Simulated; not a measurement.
# Na3Cl: structure types compared

2 trial structures of Na3Cl are relaxed, then compared.

Program: an electronic-structure code. Level of theory: DFT PBE, scalar-relativistic, plane waves, PAW. These are calculated values, not measurements.

## 1. The system as given

The structure is cubic, space group Pm-3n (No. 223). Conventional cell: a = 6.171 Å, b = 6.171 Å, c = 6.171 Å, α = 90.00°, β = 90.00°, γ = 90.00°. Around Na (site symmetry -4m2) lie 2 Na at 3.09 Å and 4 Cl at 3.45 Å. Cl (site symmetry m-3) has 12 Na at 3.45 Å as nearest neighbours.

As a file:

```xyz
8
Lattice="6.1712 0.0000 0.0000 0.0000 6.1712 0.0000 0.0000 0.0000 6.1712" Properties=species:S:1:pos:R:3 pbc="T T T"
Na    0.0000    3.0856    1.5428
Na    0.0000    3.0856    4.6284
Na    1.5428    0.0000    3.0856
Na    4.6284    0.0000    3.0856
Na    3.0856    4.6284    0.0000
Na    3.0856    1.5428    0.0000
Cl    0.0000    0.0000    0.0000
Cl    3.0856    3.0856    3.0856
```

This is candidate A: A15 type (Pm-3n, No. 223).

## 2. A first look at the start (candidate A)

input.yaml reads:

```yaml
crystal:
  lattice:
    - [6.1712203118, 0.0, 0.0]
    - [0.0, 6.1712203118, 0.0]
    - [0.0, 0.0, 6.1712203118]
  atoms:
    - { symbol: Na, position: [0.0, 0.5, 0.25] }
    - { symbol: Na, position: [0.0, 0.5, 0.75] }
    - { symbol: Na, position: [0.25, 0.0, 0.5] }
    - { symbol: Na, position: [0.75, 0.0, 0.5] }
    - { symbol: Na, position: [0.5, 0.75, 0.0] }
    - { symbol: Na, position: [0.5, 0.25, 0.0] }
    - { symbol: Cl, position: [0.0, 0.0, 0.0] }
    - { symbol: Cl, position: [0.5, 0.5, 0.5] }
basis:
  ecutwfc: 420
kpoints:
  mp_grid: { grid: [4, 4, 4] }
hamiltonian:
  xc: pbe
scf:
  occupations: { method: gaussian, width: 0.1 }
  lower_state_search: "off"
output:
  forces: true
  stress: true
  eigenvalues: true
```

Started as:

```console
$ dft run input.yaml --threads 1 --pin off --max-ram 2560MiB --backend cpu --events-out ev --progress --plain --runs-dir out
```

Output, shortened:

```text
[...]
SCF converged after 7 iterations
Free energy (F): -11081.379964 eV
[...]
E sigma→0 (E₀):  -11081.363330 eV
Entropy (-TS):   -0.033268 eV (-4.159 meV/atom)
Fermi energy:    3.453147 eV
[...]
--- Forces (eV/Å), atoms counted from 1 ---
  atom   1  Na    -0.00000000    -0.00000000     0.00000000
  atom   2  Na     0.00000000     0.00000000     0.00000000
  atom   3  Na     0.00000000     0.00000000     0.00000000
  atom   4  Na    -0.00000000    -0.00000000     0.00000000
  atom   5  Na    -0.00000000     0.00000000     0.00000000
  atom   6  Na     0.00000000    -0.00000000     0.00000000
  atom   7  Cl     0.00000000     0.00000000    -0.00000000
  atom   8  Cl     0.00000000     0.00000000    -0.00000000
[...]
--- Stress (GPa, compression-positive) ---
        0.775851      -0.000000       0.000000
        0.000000       0.775851      -0.000000
        0.000000      -0.000000       0.775851
  P = ⅓ Tr σ = 0.7759 GPa (7.759 kbar)
--- Band table (eV; the first three rows and the last of 10) ---
[...]
```

Wall time 4.8 s (1 thread of Intel Xeon Platinum 8488C (Sapphire Rapids), shared host); peak memory 0.47 GiB.

The probe gives pressure 0.8 GPa, largest force 0.00 eV/Å, gap on this mesh none (metal). The gap decides the next run's mesh: 6×6×6 points.

## 3. The relaxation (candidate A)

Changes to input.yaml since step 2:

```diff
@@ -17,3 +17,3 @@
 kpoints:
-  mp_grid: { grid: [4, 4, 4] }
+  mp_grid: { grid: [6, 6, 6] }
 hamiltonian:
@@ -22,3 +22,2 @@
   occupations: { method: gaussian, width: 0.1 }
-  lower_state_search: "off"
 output:
@@ -27 +26,6 @@
   eigenvalues: true
+relax:
+  adjacent_minimum: "off"
+  f_tol: 0.01
+  max_steps: 80
+  cell: { stress_tol: 0.05 }
```

Started as:

```console
$ dft run input.yaml --threads 1 --pin off --max-ram 2560MiB --backend cpu --events-out ev --progress --plain --runs-dir out
```

Output:

```text
Warning: RAYON_NUM_THREADS=1 ignored (pool sized by the plan → 1); use --threads N
Engine: dft, x86_64-unknown-linux-gnu
Pseudopotentials: kind: paw
Pseudopotential: Na, paw, valence charge 9, recommended cutoff 420 eV (normal), Na.paw
Pseudopotential: Cl, paw, valence charge 7, recommended cutoff 420 eV (normal), Cl.paw
Functional definition: PBE
  parameter kappa = 0.804
  parameter beta = 0.06672455060314922
  exchange = pbe_x(kappa = kappa, mu = beta*pi^2/3)
  correlation = pbe_c(beta = beta)
Crystal: 8 atoms, lattice volume = 235.025 Å³
Basis set: ecut = 420 eV, 4625 PW (Γ), exchange–correlation on 90×90×90 points (8 copies of the dense FFT grid, shifted against one another)
Bands: 42, of which v1, the nominal top of the filled ones, is band 34 counted from 1 (33 counted from 0)
Symmetry: 48 space group operations
Space group: Pm-3n (ITA 223), of the structure as read, at distance tolerance 6.2e-5 Å
k-points: 20 of 216
Non-local potential: Na, projectors of the file, l = 0: 3, l = 1: 2, l = 2: 1
Non-local potential: Cl, projectors of the file, l = 0: 2, l = 1: 2, l = 2: 2
PAW form: soft (Blöchl's): semilocal exchange-correlation on the pseudo side does not see the compensation charge
PAW one-centre angular grid: Na, 110 points (default); XC on 64 Gauss nodes
PAW one-centre angular grid: Cl, 110 points (default); XC on 64 Gauss nodes
Initial density: superposition of atomic densities (neutral atoms: chi_scale 0, normalization atom), corrected by the library's trained network
Initial wavefunctions: pseudopotential atomic-orbital guess
Functional: x = pbe(κ = 0.804, μ = 0.2195149727645171), c = pbe(β = 0.06672455060314922)
SCF iter   1: F=—  HF=-11081.402099 eV  |F-HF|=—  |Δ(HF+E_count)|=         —  Δρ=1.12e-3  dr2=8.15e-3  ethr=1.77e-3  ⟨swp⟩=10.0  Hψ=3591  notcnv=0
preconditioner: auto → Kerker (q_TF=auto, 2.219 Å⁻¹)  [metal: Δε(μ)=0.031 eV  Ē_g=5.823 eV  σ=0.100 eV  W_gap=0.17  n_scr=32 (ndim 8)  ℏωp=9.7 eV  f_vac=0.000  D(μ)=5.56/eV (n_scr^D=32)]
SCF iter   2: F=—  HF=-11081.400634 eV  |F-HF|=—  |Δ(HF+E_count)|=   1.46e-3  Δρ=6.64e-4  dr2=2.38e-3  ethr=1.20e-5  ⟨swp⟩=1.8  Hψ=1299  notcnv=0
SCF iter   3: F=—  HF=-11081.400976 eV  |F-HF|=—  |Δ(HF+E_count)|=   3.42e-4  Δρ=3.87e-4  dr2=1.11e-3  ethr=3.50e-6  ⟨swp⟩=1.0  Hψ=805  notcnv=0
SCF iter   4: F=—  HF=-11081.400916 eV  |F-HF|=—  |Δ(HF+E_count)|=   6.02e-5  Δρ=1.23e-4  dr2=7.56e-5  ethr=1.63e-6  ⟨swp⟩=2.0  Hψ=967  notcnv=0
SCF iter   5: F=—  HF=-11081.400851 eV  |F-HF|=—  |Δ(HF+E_count)|=   6.48e-5  Δρ=3.13e-5  dr2=1.94e-6  ethr=1.11e-7  ⟨swp⟩=2.0  Hψ=969  notcnv=0
SCF iter   6: F=—  HF=-11081.400852 eV  |F-HF|=—  |Δ(HF+E_count)|=   1.33e-6  Δρ=1.20e-5  dr2=2.94e-7  ethr=2.85e-9  ⟨swp⟩=2.0  Hψ=1484  notcnv=0
SCF iter   7: F=-11081.400853 eV  HF=-11081.400853 eV  |F-HF|=1.41e-8  |Δ(HF+E_count)|=   5.18e-7  Δρ=2.25e-6  dr2=1.52e-8  ethr=1.47e-10  ⟨swp⟩=8.7  Hψ=3218  notcnv=0
SCF 1 converged in 7 iterations: F = -11081.400853 eV  dr2 = 1.52e-8
relax step   1: F+E_penalty+E_count = -11081.40085274 eV  Δ(F+E_penalty+E_count) = +0.000e0 eV  max|allowed force component| = 3.750e-18 eV/Å  Δτ_max = 0.0000 Å  P = +0.814 GPa  Ω = 235.025 Å³  (7 SCF iters, dr2 threshold 1.00e-7 eV, accepted)
Crystal: 8 atoms, lattice volume = 240.433 Å³
Basis set: ecut = 420 eV, 4697 PW (Γ), exchange–correlation on 90×90×90 points (8 copies of the dense FFT grid, shifted against one another)
Initial density: handed on by an earlier stage of this run
Initial wavefunctions: those handed on with the density
iter 1 solved again at ethr=1.36e-5 eV; its pass at ethr=3.10e-3 eV (dr2=9.26e-3 eV) is discarded
SCF iter   1: F=—  HF=-11081.426872 eV  |F-HF|=—  |Δ(HF+E_count)|=         —  Δρ=1.19e-3  dr2=9.38e-3  ethr=1.36e-5  ⟨swp⟩=1.7  Hψ=3724  notcnv=0
preconditioner: auto → Kerker (q_TF=auto, 2.210 Å⁻¹)  [metal: Δε(μ)=0.010 eV  Ē_g=5.810 eV  σ=0.100 eV  W_gap=0.06  n_scr=32 (ndim 8)  ℏωp=9.6 eV  f_vac=0.000  D(μ)=5.52/eV (n_scr^D=32)]
SCF iter   2: F=—  HF=-11081.424646 eV  |F-HF|=—  |Δ(HF+E_count)|=   2.23e-3  Δρ=5.73e-4  dr2=2.79e-3  ethr=1.36e-5  ⟨swp⟩=1.9  Hψ=902  notcnv=0
SCF iter   3: F=—  HF=-11081.423699 eV  |F-HF|=—  |Δ(HF+E_count)|=   9.47e-4  Δρ=2.51e-4  dr2=4.21e-4  ethr=4.11e-6  ⟨swp⟩=2.0  Hψ=980  notcnv=0
SCF iter   4: F=—  HF=-11081.423478 eV  |F-HF|=—  |Δ(HF+E_count)|=   2.22e-4  Δρ=9.04e-5  dr2=2.31e-5  ethr=6.19e-7  ⟨swp⟩=2.4  Hψ=1091  notcnv=0
SCF iter   5: F=—  HF=-11081.423480 eV  |F-HF|=—  |Δ(HF+E_count)|=   2.16e-6  Δρ=3.55e-5  dr2=3.10e-6  ethr=3.39e-8  ⟨swp⟩=2.3  Hψ=1430  notcnv=0
SCF iter   6: F=-11081.423482 eV  HF=-11081.423482 eV  |F-HF|=1.00e-7  |Δ(HF+E_count)|=   2.11e-6  Δρ=7.11e-6  dr2=1.91e-7  ethr=1.18e-9  ⟨swp⟩=6.4  Hψ=3114  notcnv=0
SCF 2 converged in 6 iterations: F = -11081.423482 eV  dr2 = 1.91e-7
relax step   2: F+E_penalty+E_count = -11081.42348206 eV  Δ(F+E_penalty+E_count) = -2.263e-2 eV  max|allowed force component| = 3.123e-17 eV/Å  Δτ_max = 0.0000 Å  P = +0.536 GPa  Ω = 240.433 Å³  energy of the carried Pulay correction = -7.348e-5 eV  (6 SCF iters, dr2 threshold 8.00e-7 eV, accepted)
Crystal: 8 atoms, lattice volume = 251.547 Å³
Basis set: ecut = 420 eV, 4945 PW (Γ), exchange–correlation on 90×90×90 points (8 copies of the dense FFT grid, shifted against one another)
iter 1 solved again at ethr=5.38e-5 eV; its pass at ethr=3.10e-3 eV (dr2=3.66e-2 eV) is discarded
SCF iter   1: F=—  HF=-11081.456359 eV  |F-HF|=—  |Δ(HF+E_count)|=         —  Δρ=2.31e-3  dr2=3.72e-2  ethr=5.38e-5  ⟨swp⟩=1.1  Hψ=3692  notcnv=0
preconditioner: auto → Kerker (q_TF=auto, 2.194 Å⁻¹)  [metal: Δε(μ)=0.007 eV  Ē_g=5.702 eV  σ=0.100 eV  W_gap=0.04  n_scr=32 (ndim 8)  ℏωp=9.4 eV  f_vac=0.000  D(μ)=5.33/eV (n_scr^D=26)]
SCF iter   2: F=—  HF=-11081.447498 eV  |F-HF|=—  |Δ(HF+E_count)|=   8.86e-3  Δρ=1.11e-3  dr2=1.11e-2  ethr=5.38e-5  ⟨swp⟩=1.9  Hψ=911  notcnv=0
SCF iter   3: F=—  HF=-11081.443661 eV  |F-HF|=—  |Δ(HF+E_count)|=   3.84e-3  Δρ=4.90e-4  dr2=1.80e-3  ethr=1.64e-5  ⟨swp⟩=1.9  Hψ=963  notcnv=0
SCF iter   4: F=—  HF=-11081.442928 eV  |F-HF|=—  |Δ(HF+E_count)|=   7.33e-4  Δρ=1.99e-4  dr2=1.09e-4  ethr=2.65e-6  ⟨swp⟩=2.4  Hψ=1140  notcnv=0
SCF iter   5: F=—  HF=-11081.442873 eV  |F-HF|=—  |Δ(HF+E_count)|=   5.43e-5  Δρ=7.48e-5  dr2=1.55e-5  ethr=1.60e-7  ⟨swp⟩=2.0  Hψ=1384  notcnv=0
SCF iter   6: F=—  HF=-11081.442884 eV  |F-HF|=—  |Δ(HF+E_count)|=   1.06e-5  Δρ=1.45e-5  dr2=7.29e-7  ethr=2.29e-8  ⟨swp⟩=2.0  Hψ=1043  notcnv=0
SCF iter   7: F=-11081.442885 eV  HF=-11081.442885 eV  |F-HF|=5.25e-8  |Δ(HF+E_count)|=   7.83e-7  Δρ=4.42e-6  dr2=8.49e-8  ethr=1.05e-9  ⟨swp⟩=6.4  Hψ=2991  notcnv=0
SCF 3 converged in 7 iterations: F = -11081.442885 eV  dr2 = 8.49e-8
relax step   3: F+E_penalty+E_count = -11081.44288495 eV  Δ(F+E_penalty+E_count) = -1.940e-2 eV  max|allowed force component| = 1.546e-17 eV/Å  Δτ_max = 0.0000 Å  P = +0.045 GPa  Ω = 251.547 Å³  energy of the carried Pulay correction = -2.194e-4 eV  (7 SCF iters, dr2 threshold 7.17e-7 eV, accepted)
Initial wavefunctions: pseudopotential atomic-orbital guess (no wavefunctions were taken with the density)
iter 1 solved again at ethr=8.80e-7 eV; its pass at ethr=3.10e-3 eV (dr2=5.98e-4 eV) is discarded
SCF iter   1: F=—  HF=-11081.429916 eV  |F-HF|=—  |Δ(HF+E_count)|=         —  Δρ=4.78e-4  dr2=1.49e-5  ethr=8.80e-7  ⟨swp⟩=2.8  Hψ=5397  notcnv=0
preconditioner: auto → Kerker (q_TF=auto, 2.194 Å⁻¹)  [metal: Δε(μ)=0.019 eV  Ē_g=5.595 eV  σ=0.100 eV  W_gap=0.11  n_scr=32 (ndim 8)  ℏωp=9.4 eV  f_vac=0.000  D(μ)=5.50/eV (n_scr^D=26)]
SCF iter   2: F=—  HF=-11081.440073 eV  |F-HF|=—  |Δ(HF+E_count)|=   1.02e-2  Δρ=2.42e-4  dr2=3.31e-6  ethr=2.20e-8  ⟨swp⟩=2.0  Hψ=1412  notcnv=0
SCF iter   3: F=—  HF=-11081.443003 eV  |F-HF|=—  |Δ(HF+E_count)|=   2.93e-3  Δρ=2.99e-5  dr2=2.83e-7  ethr=4.87e-9  ⟨swp⟩=2.5  Hψ=1544  notcnv=0
SCF iter   4: F=—  HF=-11081.443044 eV  |F-HF|=—  |Δ(HF+E_count)|=   4.07e-5  Δρ=7.15e-6  dr2=1.12e-7  ethr=4.17e-10  ⟨swp⟩=2.0  Hψ=1412  notcnv=0
SCF iter   5: F=—  HF=-11081.443046 eV  |F-HF|=—  |Δ(HF+E_count)|=   1.56e-6  Δρ=2.94e-6  dr2=3.54e-8  ethr=1.65e-10  ⟨swp⟩=2.0  Hψ=996  notcnv=0
SCF iter   6: F=—  HF=-11081.443046 eV  |F-HF|=—  |Δ(HF+E_count)|=   1.28e-7  Δρ=1.18e-6  dr2=5.82e-9  ethr=5.21e-11  ⟨swp⟩=2.2  Hψ=1091  notcnv=0
SCF iter   7: F=—  HF=-11081.443046 eV  |F-HF|=—  |Δ(HF+E_count)|=   3.89e-9  Δρ=4.95e-7  dr2=1.27e-9  ethr=8.56e-12  ⟨swp⟩=3.0  Hψ=1417  notcnv=0
SCF iter   8: F=—  HF=-11081.443046 eV  |F-HF|=—  |Δ(HF+E_count)|=  2.15e-10  Δρ=1.54e-7  dr2=1.28e-10  ethr=1.86e-12  ⟨swp⟩=2.0  Hψ=1001  notcnv=0
SCF iter   9: F=-11081.443046 eV  HF=-11081.443046 eV  |F-HF|=3.64e-12  |Δ(HF+E_count)|=  1.09e-11  Δρ=3.76e-8  dr2=8.29e-12  ethr=1.00e-12  ⟨swp⟩=5.0  Hψ=2623  notcnv=0
SCF 4 converged in 9 iterations: F = -11081.443046 eV  dr2 = 8.29e-12
relax step   4: F+E_penalty+E_count = -11081.44304565 eV  Δ(F+E_penalty+E_count) = -1.607e-4 eV  max|allowed force component| = 1.710e-17 eV/Å  Δτ_max = 0.0000 Å  P = +0.045 GPa  Ω = 251.547 Å³  stress off target by 4.52e-2 GPa  SCF on the basis re-selected at this cell (its energy is not comparable with the rows above)  (9 SCF iters)
basis re-selected at this cell: Δ(F+E_penalty+E_count) = -1.607e-4 eV, ΔP = -0.000 GPa vs the last step (what re-selecting the basis moved, of the pressure what is left beyond the Pulay correction that the steps carried, after the strain that the cell walked since its last selection, with what the two solves' SCF thresholds leave and, on support functions, any second-order correction that the steps lacked; it is no measure of the basis error at this ecutwfc). This SCF's stress stands 4.52e-2 GPa from its target on what of the cell is left free (relax.cell.stress_tol is 5.00e-2 GPa) and its largest allowed force component is 1.71e-17 eV/Å (relax.f_tol is 1.00e-2 eV/Å): within both
SCF converged after 9 iterations
Free energy (F): -11081.443046 eV
Harris-Foulkes:  -11081.443046 eV  (|F-HF|=3.64e-12)
Internal energy: -11081.415544 eV  (E = F + TS)
E sigma→0 (E₀):  -11081.429295 eV
Entropy (-TS):   -0.027502 eV (-3.438 meV/atom)
Fermi energy:    2.993253 eV
--- Per-component energies (eV) ---
  E_band       = -1476.550349
  E_kinetic    = 1042.667456
  E_local      = -8926.071832  (includes V_loc(G=0)·N_el)
  E_nonlocal   = 747.648009
  E_hartree    = 3216.638938
  E_xc         = -445.517778
  E_vxc        = -541.085234  (∫ρ·V_xc dr)
  E_paw        = -2897.158688  (= ΣΔE_a)
  E_vpaw       = -232.986659  (= ΣTr[D̂ρ^β])
  E_aug_tail   = -0.000001  (compensation charges beyond the density's cutoff)
  E_ewald      = -3819.621648
  E_smearing   = -0.027502  (= −TS)
  E_closure    = 0.000000  (closes the sum)
  Σ components = -11081.443046   (vs F -11081.443046, Δ=0.00e0)
--- Forces (eV/Å), atoms counted from 1 ---
  atom   1  Na    -0.00000000     0.00000000    -0.00000000
  atom   2  Na     0.00000000    -0.00000000     0.00000000
  atom   3  Na    -0.00000000    -0.00000000    -0.00000000
  atom   4  Na     0.00000000     0.00000000     0.00000000
  atom   5  Na    -0.00000000     0.00000000     0.00000000
  atom   6  Na     0.00000000    -0.00000000    -0.00000000
  atom   7  Cl     0.00000000     0.00000000     0.00000000
  atom   8  Cl     0.00000000    -0.00000000     0.00000000
  max |Σ_I F_I| component: 2.46e-18 eV/Å
--- Stress (GPa, compression-positive) ---
        0.045150       0.000000      -0.000000
       -0.000000       0.045150      -0.000000
       -0.000000      -0.000000       0.045150
  P = ⅓ Tr σ = 0.0452 GPa (0.452 kbar)
--- Band table (eV; the first three rows and the last of 20) ---
  k-point 0: bands = ["-50.6071", "-50.6061", "-50.6061", "-50.6004", "-50.6004", "-50.6004", "-22.5963", "-22.5963", "-22.5892", "-22.5246", "-22.5246", "-22.5246", "-22.5088", "-22.5088", "-22.5088", "-22.5082", "-22.5082", "-22.5082", "-22.5038", "-22.5038", "-22.5038", "-22.5001", "-22.5001", "-22.5001", "-12.7747", "-12.7521", "-1.4070", "-1.4070", "-1.4070", "-1.1477", "-1.1477", "-1.1477", "0.4171", "3.0178", "3.0178", "4.9224", "4.9224", "4.9224", "6.4242", "6.4516", "6.4516", "6.4673"]
  k-point 1: bands = ["-50.6070", "-50.6061", "-50.6058", "-50.6008", "-50.6004", "-50.6004", "-22.5960", "-22.5937", "-22.5860", "-22.5244", "-22.5244", "-22.5235", "-22.5102", "-22.5102", "-22.5102", "-22.5079", "-22.5066", "-22.5066", "-22.5061", "-22.5042", "-22.5042", "-22.5041", "-22.5002", "-22.5002", "-12.7728", "-12.7531", "-1.4350", "-1.3874", "-1.3874", "-1.2388", "-1.1624", "-1.1624", "0.6348", "2.9218", "3.1199", "4.7269", "4.8968", "4.8968", "5.8119", "6.0863", "6.0863", "6.5596"]
  k-point 2: bands = ["-50.6067", "-50.6063", "-50.6048", "-50.6019", "-50.6004", "-50.6004", "-22.5953", "-22.5934", "-22.5703", "-22.5240", "-22.5240", "-22.5240", "-22.5204", "-22.5123", "-22.5112", "-22.5112", "-22.5071", "-22.5056", "-22.5056", "-22.5049", "-22.5045", "-22.5045", "-22.5003", "-22.5003", "-12.7678", "-12.7564", "-1.4826", "-1.3925", "-1.3353", "-1.3353", "-1.2049", "-1.2049", "1.1575", "2.4820", "3.4219", "4.4552", "4.8445", "4.8445", "5.5119", "5.7039", "5.7039", "6.7081"]
  k-point 19: bands = ["-50.6034", "-50.6034", "-50.6034", "-50.6034", "-50.6034", "-50.6034", "-22.5480", "-22.5480", "-22.5480", "-22.5480", "-22.5480", "-22.5480", "-22.5206", "-22.5206", "-22.5107", "-22.5107", "-22.5107", "-22.5107", "-22.5107", "-22.5107", "-22.5067", "-22.5067", "-22.5067", "-22.5067", "-12.7583", "-12.7583", "-1.4007", "-1.4007", "-1.4007", "-1.4007", "-1.4007", "-1.4007", "3.3564", "3.3564", "3.3564", "3.3564", "3.3564", "3.3564", "4.8180", "4.8180", "8.5878", "8.5878"]
--- Relaxed structure (3 steps of the walk, 3 accepted, 1 SCFs on fresh bases) ---
  F+E_penalty+E_count = -11081.44304565 eV   max|allowed force component| = 1.710e-17 eV/Å   (the final SCF, on the basis selected at the relaxed cell)
  cell:  # Å, volume = 251.5470 Å³
    - [6.3125721776425765, -2.246918268451775e-34, -7.703719777548943e-34]
    - [-2.246918268451775e-34, 6.3125721776425765, -6.419766481290786e-35]
    - [-8.987673073807101e-34, -6.419766481290786e-35, 6.3125721776425765]
  atoms:
    - { symbol: Na, position: [2.5543628619068257e-34, 0.5, 0.25] }
    - { symbol: Na, position: [4.4780589783985404e-35, 0.5, 0.7500000000000001] }
    - { symbol: Na, position: [0.25, 3.3841447524594423e-34, 0.5] }
    - { symbol: Na, position: [0.7500000000000001, -3.507677413932504e-34, 0.5] }
    - { symbol: Na, position: [0.5, 0.7500000000000001, -7.021856546889909e-35] }
    - { symbol: Na, position: [0.5, 0.25, -2.340618848963304e-35] }
    - { symbol: Cl, position: [-2.3089229687169246e-34, -4.388660341806192e-35, -1.560412565975535e-35] }
    - { symbol: Cl, position: [0.5, 0.5, 0.5] }
```

Run time: 41 s. Hardware: 1 thread of Intel Xeon Platinum 8488C (Sapphire Rapids), shared host; peak memory 0.53 GiB.

The steps of the relaxation:

```
step  energy from step 1 (eV/cell)  largest force component (eV/Å)  pressure (GPa)  volume (Å³)
   1                        0.0000                          0.0000            0.81       235.02
   2                       -0.0226                          0.0000            0.54       240.43
   3                       -0.0420                          0.0000            0.05       251.55
   4                       -0.0422                          0.0000            0.05       251.55
```

Step 1 is the start. Step 4 repeats the geometry before it on a plane-wave basis chosen anew for that cell, so its energy need not be comparable with the rows above.

|  | before | after | change |
| --- | --- | --- | --- |
| a (Å) | 6.171 | 6.313 | +2.3 % |
| b (Å) | 6.171 | 6.313 | +2.3 % |
| c (Å) | 6.171 | 6.313 | +2.3 % |
| volume (Å³/atom) | 29.38 | 31.44 | +7.0 % |
| shortest distance (Å) | 3.086 | 3.156 | +2.3 % |
| space group (0.01 Å) | Pm-3n | Pm-3n | same |

Forces and stress were held to the start's 48 operations: a distortion of lower symmetry was not tested.

## 4. Changed: ecutwfc 400 eV, accuracy high

Changes to input.yaml since step 3:

```diff
@@ -2,5 +2,5 @@
   lattice:
-    - [6.1712203118, 0.0, 0.0]
-    - [0.0, 6.1712203118, 0.0]
-    - [0.0, 0.0, 6.1712203118]
+    - [6.3125721776, 0.0, 0.0]
+    - [0.0, 6.3125721776, 0.0]
+    - [0.0, 0.0, 6.3125721776]
   atoms:
@@ -15,3 +15,3 @@
 basis:
-  ecutwfc: 420
+  ecutwfc: "400 eV"
 kpoints:
@@ -24,8 +24,4 @@
   forces: true
+  eigenvalues: true
   stress: true
-  eigenvalues: true
-relax:
-  adjacent_minimum: "off"
-  f_tol: 0.01
-  max_steps: 80
-  cell: { stress_tol: 0.05 }
+accuracy: high
```

Started as:

```console
$ dft run input.yaml --threads 1 --pin off --max-ram 2560MiB --backend cpu --events-out ev --progress --plain --runs-dir out
```

Output, shortened:

```text
Warning: basis.ecutwfc = 400 eV is below the records' recommended 420 eV, and the density's cutoff is lower with it unless basis.ecutrho_ratio is high enough to keep the records' density cutoff: compare with a run at a higher cutoff
Warning: RAYON_NUM_THREADS=1 ignored (pool sized by the plan → 1); use --threads N
[...]
[... 4 set-up lines as earlier in the session ...]
[...]
  atom   2  Na    -0.00000000    -0.00000000    -0.00000000
  atom   3  Na    -0.00000000     0.00000000     0.00000000
  atom   4  Na    -0.00000000    -0.00000000    -0.00000000
  atom   5  Na    -0.00000000    -0.00000000     0.00000000
  atom   6  Na     0.00000000     0.00000000     0.00000000
  atom   7  Cl     0.00000000    -0.00000000     0.00000000
  atom   8  Cl    -0.00000000    -0.00000000     0.00000000
[...]
--- Stress (GPa, compression-positive) ---
        0.045224       0.000000       0.000000
       -0.000000       0.045224       0.000000
        0.000000       0.000000       0.045224
  P = ⅓ Tr σ = 0.0452 GPa (0.452 kbar)
--- Band table (eV; the first three rows and the last of 20) ---
[...]
```

It took 9.9 s on 1 thread of Intel Xeon Platinum 8488C (Sapphire Rapids), shared host; peak memory 0.53 GiB.

```tsv
run	ending	energy change	pressure (GPa)	gap (eV)	force (eV/Å)	cycles	time
step 3	converged	0	0.0	0.00	0.00	-	41 s
variant	converged	0.0 meV/atom	0.0	0.00	0.00	10	9.9 s
```

Changing the cutoff and accuracy level leaves the energy as it was (0.0 meV/atom).

(Part 1 of 4 ends here.)
